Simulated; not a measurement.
# BSe: a trial structure relaxed, part 2 of 2

The task: take a trial cell of BSe to zero force and stress.

DFT PBE, scalar-relativistic, plane waves, PAW. Earlier steps stand in the parts before.

## (4) Variant: ecutwfc 44.1 Ry

File input.yaml:

```yaml
crystal:
  lattice:
    - [0.0, 2.44193546, 2.44193546]
    - [2.44193546, 0.0, 2.44193546]
    - [2.44193546, 2.44193546, 0.0]
  atoms:
    - { symbol: B, position: [0.25, 0.25, 0.25] }
    - { symbol: Se, position: [0.0, 0.0, 0.0] }
basis:
  ecutwfc: "44.1 Ry"
kpoints:
  mp_grid: { grid: [20, 20, 20] }
hamiltonian:
  xc: pbe
scf:
  occupations: { method: gaussian, width: 0.1 }
output:
  forces: true
  eigenvalues: true
  stress: true
relax:
  adjacent_minimum: "off"
  f_tol: 0.01
  max_steps: 80
  cell: { stress_tol: 0.05 }
```

Command:

```sh
$ dft run input.yaml --threads 1 --pin off --max-ram 2560MiB --backend cpu --events-out ev --progress --plain --runs-dir out
```

Log (excerpt; [...] marks lines left out):

```text
Warning: RAYON_NUM_THREADS=1 ignored (pool sized by the plan → 1); use --threads N
[...]
Pseudopotentials: kind: paw
Pseudopotential: B, paw, valence charge 3, recommended cutoff 420 eV (normal), B.paw
Pseudopotential: Se, paw, valence charge 16, recommended cutoff 420 eV (normal), Se.paw
Functional definition: PBE
[...]
Crystal: 2 atoms, lattice volume = 29.123 Å³
Basis set: ecut = 600.0110667240353 eV, 941 PW (Γ), exchange–correlation on 60×60×60 points (8 copies of the dense FFT grid, shifted against one another)
Bands: 14, of which v1, the nominal top of the filled ones, is band 10 counted from 1 (9 counted from 0)
Symmetry: 24 space group operations
Space group: F-43m (ITA 216), of the structure as read, at distance tolerance 3.1e-5 Å
k-points: 256 of 8000 (time reversal used)
[...]
--- Stress (GPa, compression-positive) ---
        0.017370      -0.000000      -0.000000
       -0.000000       0.017370      -0.000000
       -0.000000      -0.000000       0.017370
  P = ⅓ Tr σ = 0.0174 GPa (0.174 kbar)
--- Band table (eV; the first three rows and the last of 256) ---
  k-point 0: bands = ["-39.2781", "-39.2781", "-39.2781", "-39.2733", "-39.2733", "-6.8982", "7.7174", "7.7174", "7.7174", "10.3282", "11.5299", "11.5299", "11.5299", "17.8496"]
[...]
--- Relaxed structure (4 steps of the walk, 4 accepted, 1 SCFs on fresh bases) ---
  F+E_penalty+E_count = -5623.14531678 eV   max|allowed force component| = 1.342e-16 eV/Å   (the final SCF, on the basis selected at the relaxed cell)
  cell:  # Å, volume = 30.9220 Å³
    - [6.553922277311953e-33, 2.491222702754532, 2.491222702754532]
    - [2.491222702754532, -4.089036056398711e-33, 2.491222702754532]
    - [2.491222702754532, 2.491222702754532, 2.3629787802553306e-33]
  atoms:
    - { symbol: B, position: [0.25, 0.25, 0.25] }
    - { symbol: Se, position: [1.444545197349141e-33, -1.260414849441203e-33, -7.11310013822829e-34] }
```

It took 68 s on 1 thread of Arm Neoverse V2, shared host; peak memory 0.5 GiB.

```
    run     ending  energy change  pressure (GPa)  gap (eV)  force (eV/Å)  cycles  time
 step 3  converged              0             0.0      0.00          0.00       -  44 s
variant  converged  -1.0 meV/atom             0.0      0.00          0.00       -  68 s
```

Changing the cutoff moves the energy by -1.0 meV/atom. More plane waves (600.011 against 420 eV) lower the energy, so the reference carries about that much basis error.

## (5) Relaxation repeated from the relaxed cell

File input.yaml:

```yaml
crystal:
  lattice:
    - [0.0, 2.4910647533, 2.4910647533]
    - [2.4910647533, 0.0, 2.4910647533]
    - [2.4910647533, 2.4910647533, 0.0]
  atoms:
    - { symbol: B, position: [0.25, 0.25, 0.25] }
    - { symbol: Se, position: [0.0, 0.0, 0.0] }
basis:
  ecutwfc: 420
kpoints:
  mp_grid: { grid: [20, 20, 20] }
hamiltonian:
  xc: pbe
scf:
  occupations: { method: gaussian, width: 0.1 }
output:
  forces: true
  stress: true
  eigenvalues: true
relax:
  adjacent_minimum: "off"
  f_tol: 0.01
  max_steps: 80
  cell: { stress_tol: 0.05 }
```

Command:

```sh
$ dft run input.yaml --threads 1 --pin off --max-ram 2560MiB --backend cpu --events-out ev --progress --plain --runs-dir out
```

Log (excerpt; [...] marks lines left out):

```text
Warning: RAYON_NUM_THREADS=1 ignored (pool sized by the plan → 1); use --threads N
[...]
[... 4 set-up lines as earlier in the session ...]
[...]
Crystal: 2 atoms, lattice volume = 30.916 Å³
Basis set: ecut = 420 eV, 609 PW (Γ), exchange–correlation on 48×48×48 points (8 copies of the dense FFT grid, shifted against one another)
Bands: 14, of which v1, the nominal top of the filled ones, is band 10 counted from 1 (9 counted from 0)
[... 2 set-up lines as earlier in the session ...]
k-points: 256 of 8000 (time reversal used)
[...]
--- Forces (eV/Å), atoms counted from 1 ---
  atom   1  B      0.00000000     0.00000000     0.00000000
  atom   2  Se    -0.00000000     0.00000000    -0.00000000
[...]
--- Stress (GPa, compression-positive) ---
        0.035485      -0.000000      -0.000000
        0.000000       0.035485       0.000000
       -0.000000       0.000000       0.035485
  P = ⅓ Tr σ = 0.0355 GPa (0.355 kbar)
--- Band table (eV; the first three rows and the last of 256) ---
  k-point 0: bands = ["-39.2721", "-39.2721", "-39.2721", "-39.2673", "-39.2673", "-6.8970", "7.7202", "7.7202", "7.7202", "10.3328", "11.5329", "11.5329", "11.5329", "17.8529"]
[...]
--- Relaxed structure (1 steps of the walk, 1 accepted, 1 SCFs on fresh bases) ---
  F+E_penalty+E_count = -5623.14332519 eV   max|allowed force component| = 3.701e-16 eV/Å   (the final SCF, on the basis selected at the relaxed cell)
  cell:  # Å, volume = 30.9161 Å³
    - [0.0, 2.4910647533, 2.4910647533]
    - [2.4910647533, 0.0, 2.4910647533]
    - [2.4910647533, 2.4910647533, 0.0]
  atoms:
    - { symbol: B, position: [0.25, 0.25, 0.25] }
    - { symbol: Se, position: [0.0, 0.0, 0.0] }
```

It took 19 s on 1 thread of Arm Neoverse V2, shared host; peak memory 0.42 GiB.

Step by step:

```
step  energy from step 1 (eV/cell)  largest force component (eV/Å)  pressure (GPa)  volume (Å³)
   1                        0.0000                          0.0000            0.04        30.92
   2                        0.0000                          0.0000            0.04        30.92
```

Step 1 is the start. Step 2 repeats the geometry before it on a plane-wave basis chosen anew for that cell, so its energy need not be comparable with the rows above.

Lengths and angles in the start's conventional setting:

|  | before | after | change |
| --- | --- | --- | --- |
| a (Å) | 4.982 | 4.982 | 0.0 % |
| b (Å) | 4.982 | 4.982 | 0.0 % |
| c (Å) | 4.982 | 4.982 | 0.0 % |
| volume (Å³/atom) | 15.46 | 15.46 | 0.0 % |
| shortest distance (Å) | 2.157 | 2.157 | 0.0 % |
| space group (0.01 Å) | F-43m | F-43m | same |

The run keeps the 24 symmetry operations of the start, so it could not have lowered the symmetry.

## (6) Changing settings: n_extra_bands 8

input.yaml: that of step 5 with these lines changed.

```diff
@@ -16,6 +16,7 @@
   occupations: { method: gaussian, width: 0.1 }
+  n_extra_bands: 8
 output:
   forces: true
+  eigenvalues: true
   stress: true
-  eigenvalues: true
 relax:
```

Command:

```sh
$ dft run input.yaml --threads 1 --pin off --max-ram 2560MiB --backend cpu --events-out ev --progress --plain --runs-dir out
```

Log (excerpt; [...] marks lines left out):

```text
Warning: RAYON_NUM_THREADS=1 ignored (pool sized by the plan → 1); use --threads N
scf.n_extra_bands = 8 over 10 filled bands (N_el = 19.0): the run solves 18 bands
[...]
[... 4 set-up lines as earlier in the session ...]
[...]
Crystal: 2 atoms, lattice volume = 30.916 Å³
Basis set: ecut = 420 eV, 609 PW (Γ), exchange–correlation on 48×48×48 points (8 copies of the dense FFT grid, shifted against one another)
Bands: 18, of which v1, the nominal top of the filled ones, is band 10 counted from 1 (9 counted from 0)
[... 2 set-up lines as earlier in the session ...]
k-points: 256 of 8000 (time reversal used)
[...]
  atom   1  B      0.00000000     0.00000000     0.00000000
  atom   2  Se    -0.00000000     0.00000000    -0.00000000
[...]
--- Stress (GPa, compression-positive) ---
        0.035485       0.000000      -0.000000
        0.000000       0.035485       0.000000
        0.000000       0.000000       0.035485
  P = ⅓ Tr σ = 0.0355 GPa (0.355 kbar)
--- Band table (eV; the first three rows and the last of 256) ---
  k-point 0: bands = ["-39.2721", "-39.2721", "-39.2721", "-39.2673", "-39.2673", "-6.8970", "7.7202", "7.7202", "7.7202", "10.3328", "11.5329", "11.5329", "11.5329", "17.8529", "21.2582", "21.2582", "23.1168", "23.1168"]
[...]
--- Relaxed structure (1 steps of the walk, 1 accepted, 1 SCFs on fresh bases) ---
  F+E_penalty+E_count = -5623.14332519 eV   max|allowed force component| = 4.071e-16 eV/Å   (the final SCF, on the basis selected at the relaxed cell)
  cell:  # Å, volume = 30.9161 Å³
    - [0.0, 2.4910647533, 2.4910647533]
    - [2.4910647533, 0.0, 2.4910647533]
    - [2.4910647533, 2.4910647533, 0.0]
  atoms:
    - { symbol: B, position: [0.25, 0.25, 0.25] }
    - { symbol: Se, position: [0.0, 0.0, 0.0] }
```

It took 22 s on 1 thread of Arm Neoverse V2, shared host; peak memory 0.44 GiB.

```
    run     ending  energy change  pressure (GPa)  gap (eV)  force (eV/Å)  cycles  time
 step 5  converged              0             0.0      0.00          0.00       -  19 s
variant  converged   0.0 meV/atom             0.0      0.00          0.00       -  22 s
```

Energy and cycle count are those of the reference, so the change (band count) left the result and the number of cycles as they were.

## (7) Summary of results

The summary covers parts 1 to 2. Changes of volume or cell count from the first structure of part 1.

| quantity | value |
| --- | --- |
| symmetry at the end (tolerance 0.05 Å) | space group F-43m (No. 216) |
| conventional cell | a = 4.982 Å, b = 4.982 Å, c = 4.982 Å, α = 90.00°, β = 90.00°, γ = 90.00° |
| volume | 15.46 Å³/atom |
| energy over the elements | +0.93 eV/atom |
| gap on the mesh | none (metal) |

The space group F-43m (No. 216) is kept, and the volume per atom grows by 6.2 % from the first guess. The formation energy is positive, so the separate elements lie lower. No finished test with a distortion of lower symmetry is shown, so the end may be a saddle point. The final runs have no spin polarisation, so no magnetic state was tried and one may lie lower.
